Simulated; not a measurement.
**Rb: single points about a listed cell**

A set of self-consistent runs on Rb under moves of single atoms, random distortions, further strains and shifts, to map its energy surface near the listed cell.

Method: DFT PBEsol, scalar-relativistic, plane waves, PAW.

## Step 1: Starting point

The structure is hexagonal, space group P6_3/mmc (No. 194). Conventional cell: a = 5.089 Å, b = 5.089 Å, c = 16.884 Å, α = 90.00°, β = 90.00°, γ = 120.00°.

Structure file:

```
Rb
1.0
     5.08878    0.00000    0.00000
    -2.54439    4.40701    0.00000
     0.00000    0.00000   16.88373
Rb
4
Direct
  0.00000 0.00000 0.00000
  0.33333 0.66667 0.75000
  0.00000 0.00000 0.50000
  0.66667 0.33333 0.25000
```

The structure comes from the Materials Project (structure only).

## Step 2: A random distortion, cell strained

What differs from the listed cell: strain xx, yy, zz, yz, xz, xy = -2.5, -3.2, +1.7, +1.2, -0.9, -0.3 %; atoms moved by 0.25 Å root mean square, at most 0.28 Å.

Contents of input.yaml:

```yaml
crystal:
  lattice:
    - [4.9626289271, -0.0136888176, -0.045544579]
    - [-2.4931693273, 4.2740224621, 0.0742902664]
    - [-0.1511093466, 0.1973707555, 17.1663594512]
  atoms:
    - { symbol: Rb, position: [-0.020909446, -0.0400974577, 0.0128946656] }
    - { symbol: Rb, position: [0.368043975, 0.6802631822, 0.7457420536] }
    - { symbol: Rb, position: [0.0467985571, 0.043644078, 0.4934528669] }
    - { symbol: Rb, position: [0.606066914, 0.3161901976, 0.2479104138] }
basis:
  ecutwfc: 420
kpoints:
  mp_grid: { grid: [10, 10, 2] }
hamiltonian:
  xc: pbesol
scf:
  occupations: { method: gaussian, width: 0.1 }
output:
  forces: true
  stress: true
  eigenvalues: true
```

Started as:

```bash
dft run input.yaml --threads 1 --pin off --max-ram 1331MiB --backend cpu --events-out ev --progress --plain --runs-dir out
```

The program printed, cut to the lines that bear on the results:

```text
Warning: RAYON_NUM_THREADS=1 ignored (pool sized by the plan → 1); use --threads N
[...]
Pseudopotentials: kind: paw
Pseudopotential: Rb, paw, valence charge 9, recommended cutoff 420 eV (normal), Rb.paw
Functional definition: PBEsol
[...]
Crystal: 4 atoms, lattice volume = 363.440 Å³
Basis set: ecut = 420 eV, 7099 PW (Γ), exchange–correlation on 72×72×240 points (8 copies of the dense FFT grid, shifted against one another)
Bands: 22, of which v1, the nominal top of the filled ones, is band 18 counted from 1 (17 counted from 0)
Symmetry: 1 space group operations
Space group: P1 (ITA 1), of the structure as read, at distance tolerance 7.1e-5 Å
k-points: 104 of 200 (time reversal used)
[...]
SCF iter   1: F=—  HF=-12867.952200 eV  |F-HF|=—  |Δ(HF+E_count)|=         —  Δρ=8.78e-4  dr2=7.44e-2  ethr=1.77e-3  ⟨swp⟩=7.4  Hψ=10818  notcnv=0
[...]
SCF iter   8: F=-12867.947062 eV  HF=-12867.947062 eV  |F-HF|=9.35e-9  |Δ(HF+E_count)|=   9.12e-9  Δρ=1.15e-6  dr2=2.18e-8  ethr=2.78e-10  ⟨swp⟩=7.8  Hψ=10585  notcnv=0
[...]
SCF converged after 8 iterations
Free energy (F): -12867.947062 eV
[...]
E sigma→0 (E₀):  -12867.936151 eV
Entropy (-TS):   -0.021820 eV (-5.455 meV/atom)
Fermi energy:    1.864460 eV
[...]
--- Forces (eV/Å), atoms counted from 1 ---
  atom   1  Rb    -0.00478559     0.00770836    -0.07331644
  atom   2  Rb    -0.00256643    -0.00081916     0.02465092
  atom   3  Rb    -0.01115029    -0.00818328     0.01689721
  atom   4  Rb     0.01850204     0.00129312     0.03176895
[...]
--- Stress (GPa, compression-positive) ---
       -0.022143       0.034177      -0.000421
        0.034177      -0.015534      -0.010514
       -0.000421      -0.010514      -0.269969
  P = ⅓ Tr σ = -0.1025 GPa (-1.025 kbar)
--- Band table (eV; the first three rows and the last of 104) ---
  k-point 0: bands = ["-27.0057", "-26.9758", "-26.9676", "-26.9374", "-11.1116", "-11.0792", "-11.0605", "-11.0538", "-11.0530", "-11.0262", "-11.0235", "-11.0179", "-11.0155", "-11.0054", "-10.9873", "-10.9856", "-0.0982", "0.4874", "0.5585", "1.8536", "2.3793", "3.9027"]
[...]
```

It took 1.8 min on 1 thread of an x86-64 CPU, shared host; peak memory 0.91 GiB.

## Step 3: One atom moved

Against the listed cell: atom 2 (Rb) moved by 0.09 Å.

Contents of input.yaml:

```yaml
crystal:
  lattice:
    - [5.0887797778, 0.0, 0.0]
    - [-2.5443898889, 4.4070125619, 0.0]
    - [0.0, 0.0, 16.88372588]
  atoms:
    - { symbol: Rb, position: [0.0, 0.0, 0.0] }
    - { symbol: Rb, position: [0.3248852914, 0.6765668006, 0.7476693533] }
    - { symbol: Rb, position: [0.0, 0.0, 0.5] }
    - { symbol: Rb, position: [0.66666667, 0.33333333, 0.25] }
basis:
  ecutwfc: 420
kpoints:
  mp_grid: { grid: [9, 9, 4] }
hamiltonian:
  xc: pbesol
scf:
  occupations: { method: gaussian, width: 0.1 }
output:
  forces: true
  stress: true
  eigenvalues: true
  populations: true
```

Started as:

```bash
dft run input.yaml --threads 1 --pin off --max-ram 1331MiB --backend cpu --events-out ev --progress --plain --runs-dir out
```

The program printed:

```text
Warning: RAYON_NUM_THREADS=1 ignored (pool sized by the plan → 1); use --threads N
Engine: dft, x86_64-unknown-linux-gnu
Pseudopotentials: kind: paw
Pseudopotential: Rb, paw, valence charge 9, recommended cutoff 420 eV (normal), Rb.paw
Functional definition: PBEsol
  exchange = pbesol_x
  correlation = pbesol_c
Crystal: 4 atoms, lattice volume = 378.640 Å³
Basis set: ecut = 420 eV, 7395 PW (Γ), exchange–correlation on 72×72×240 points (8 copies of the dense FFT grid, shifted against one another)
Bands: 22, of which v1, the nominal top of the filled ones, is band 18 counted from 1 (17 counted from 0)
Symmetry: 1 space group operations
Space group: P1 (ITA 1), of the structure as read, at distance tolerance 7.2e-5 Å
k-points: 163 of 324 (time reversal used)
Non-local potential: Rb, projectors of the file, l = 0: 3, l = 1: 2, l = 2: 2
PAW form: soft (Blöchl's): semilocal exchange-correlation on the pseudo side does not see the compensation charge
PAW frozen core: Rb, regenerated for the run's functional, and the local potential with it (the file was generated under x = pbe(κ = 0.804, μ = 0.2195149727645171), c = pbe(β = 0.06672455060314922))
PAW one-centre angular grid: Rb, 110 points (default); XC on 64 Gauss nodes
Initial density: superposition of atomic densities (neutral atoms: chi_scale 0, normalization atom), corrected by the library's trained network
Initial wavefunctions: pseudopotential atomic-orbital guess
Functional: x = pbesol(κ = 0.804, μ = 0.12345679012345678), c = pbesol(β = 0.046)
SCF iter   1: F=—  HF=-12867.960115 eV  |F-HF|=—  |Δ(HF+E_count)|=         —  Δρ=6.38e-4  dr2=9.95e-4  ethr=1.77e-3  ⟨swp⟩=7.6  Hψ=16874  notcnv=0
preconditioner: auto → Kerker (q_TF=auto, 1.843 Å⁻¹)  [metal: Δε(μ)=0.020 eV  Ē_g=1.621 eV  σ=0.100 eV  W_gap=0.11  n_scr=50 (ndim 8)  ℏωp=3.8 eV  f_vac=0.000  D(μ)=3.20/eV (n_scr^D=6)]
SCF iter   2: F=—  HF=-12867.960535 eV  |F-HF|=—  |Δ(HF+E_count)|=   4.20e-4  Δρ=2.71e-4  dr2=4.19e-4  ethr=2.76e-6  ⟨swp⟩=3.5  Hψ=9538  notcnv=0
SCF iter   3: F=—  HF=-12867.960594 eV  |F-HF|=—  |Δ(HF+E_count)|=   5.94e-5  Δρ=8.67e-5  dr2=1.11e-4  ethr=1.16e-6  ⟨swp⟩=2.1  Hψ=6549  notcnv=0
SCF iter   4: F=—  HF=-12867.960598 eV  |F-HF|=—  |Δ(HF+E_count)|=   3.56e-6  Δρ=3.31e-5  dr2=2.35e-5  ethr=3.09e-7  ⟨swp⟩=1.1  Hψ=3593  notcnv=0
SCF iter   5: F=—  HF=-12867.960518 eV  |F-HF|=—  |Δ(HF+E_count)|=   7.92e-5  Δρ=1.15e-5  dr2=9.58e-7  ethr=6.53e-8  ⟨swp⟩=1.7  Hψ=3775  notcnv=0
SCF iter   6: F=—  HF=-12867.960519 eV  |F-HF|=—  |Δ(HF+E_count)|=   4.74e-7  Δρ=4.27e-6  dr2=2.12e-7  ethr=2.66e-9  ⟨swp⟩=2.8  Hψ=6055  notcnv=0
```

Wall time 2.9 min (1 thread of an x86-64 CPU, shared host).

The run hit its time limit, so its numbers aren't used.

## Step 4: A change within a subgroup

The change: strain xx, yy, zz, yz, xz, xy = -5.6, -5.6, +3.4, +0.0, +0.0, +0.0 %; atoms moved by 0.25 Å root mean square, at most 0.25 Å.

Contents of input.yaml:

```yaml
crystal:
  lattice:
    - [4.8047749784, 0.0, 0.0]
    - [-2.4023874892, 4.1610571908, 0.0]
    - [0.0, 0.0, 17.4609804678]
  atoms:
    - { symbol: Rb, position: [0.0, 0.0, 0.0148071582] }
    - { symbol: Rb, position: [0.33333333, 0.66666667, 0.7351928418] }
    - { symbol: Rb, position: [0.0, 0.0, 0.5148071582] }
    - { symbol: Rb, position: [0.66666667, 0.33333333, 0.2351928418] }
basis:
  ecutwfc: 420
kpoints:
  mp_grid: { grid: [9, 9, 2] }
hamiltonian:
  xc: pbesol
scf:
  occupations: { method: gaussian, width: 0.1 }
output:
  forces: true
  stress: true
  eigenvalues: true
```

Started as:

```bash
dft run input.yaml --threads 1 --pin off --max-ram 1331MiB --backend cpu --events-out ev --progress --plain --runs-dir out
```

The program printed, cut to the lines that bear on the results:

```text
Warning: RAYON_NUM_THREADS=1 ignored (pool sized by the plan → 1); use --threads N
[...]
Pseudopotentials: kind: paw
Pseudopotential: Rb, paw, valence charge 9, recommended cutoff 420 eV (normal), Rb.paw
Functional definition: PBEsol
[...]
Crystal: 4 atoms, lattice volume = 349.096 Å³
Basis set: ecut = 420 eV, 6683 PW (Γ), exchange–correlation on 72×72×240 points (8 copies of the dense FFT grid, shifted against one another)
Bands: 22, of which v1, the nominal top of the filled ones, is band 18 counted from 1 (17 counted from 0)
Symmetry: 12 space group operations
Space group: P63mc (ITA 186), of the structure as read, at distance tolerance 7.0e-5 Å
k-points: 24 of 162
[...]
SCF iter   1: F=—  HF=-12867.884519 eV  |F-HF|=—  |Δ(HF+E_count)|=         —  Δρ=7.46e-4  dr2=3.53e-3  ethr=1.77e-3  ⟨swp⟩=7.2  Hψ=2528  notcnv=0
[...]
SCF iter   9: F=-12867.884126 eV  HF=-12867.884126 eV  |F-HF|=2.03e-8  |Δ(HF+E_count)|=   1.87e-7  Δρ=2.15e-6  dr2=5.36e-8  ethr=2.78e-10  ⟨swp⟩=4.8  Hψ=2553  notcnv=0
[...]
SCF converged after 9 iterations
Free energy (F): -12867.884126 eV
[...]
E sigma→0 (E₀):  -12867.875700 eV
Entropy (-TS):   -0.016852 eV (-4.213 meV/atom)
Fermi energy:    2.077464 eV
[...]
--- Forces (eV/Å), atoms counted from 1 ---
  atom   1  Rb     0.00000000    -0.00000000    -0.13307306
  atom   2  Rb     0.00000000    -0.00000000     0.13307127
  atom   3  Rb     0.00000000     0.00000000    -0.13307306
  atom   4  Rb     0.00000000     0.00000000     0.13307127
[...]
--- Stress (GPa, compression-positive) ---
        0.212921      -0.000000       0.000000
       -0.000000       0.212921      -0.000000
        0.000000      -0.000000      -0.116598
  P = ⅓ Tr σ = 0.1031 GPa (1.031 kbar)
--- Band table (eV; the first three rows and the last of 24) ---
  k-point 0: bands = ["-26.7815", "-26.7812", "-26.7769", "-26.7765", "-10.9310", "-10.9137", "-10.8431", "-10.8252", "-10.8252", "-10.8251", "-10.8240", "-10.8240", "-10.8128", "-10.8128", "-10.8116", "-10.8116", "0.0161", "0.4702", "0.7840", "1.8960", "2.4745", "3.7264"]
[...]
```

Wall time 31 s (1 thread of an x86-64 CPU, shared host); peak memory 0.52 GiB.

## Step 5: Results

| step | case | energy (meV/atom) | pressure (GPa) | largest force (eV/Å) | gap on the mesh (eV) |
| --- | --- | --- | --- | --- | --- |
| 2 | a random distortion, cell strained | +0.0 | -0.1 | 0.07 | 0.00 |
| 3 | one atom moved | timeout |  |  |  |
| 4 | a change within a subgroup | +15.1* | 0.1 | 0.13 | 0.00 |

Energies are counted from step 2, with the smearing taken to zero; a star marks another k mesh, which can shift energies by itself, so starred rows don't rank against the others. A gap of 0.00 means none on the mesh at this level.

**Reading.** Among the distorted cells of the listed formula and level the largest force, 0.13 eV/Å, comes in step 4, shared by 4 atoms. The distorted cells of the listed formula and level show no gap on the mesh.
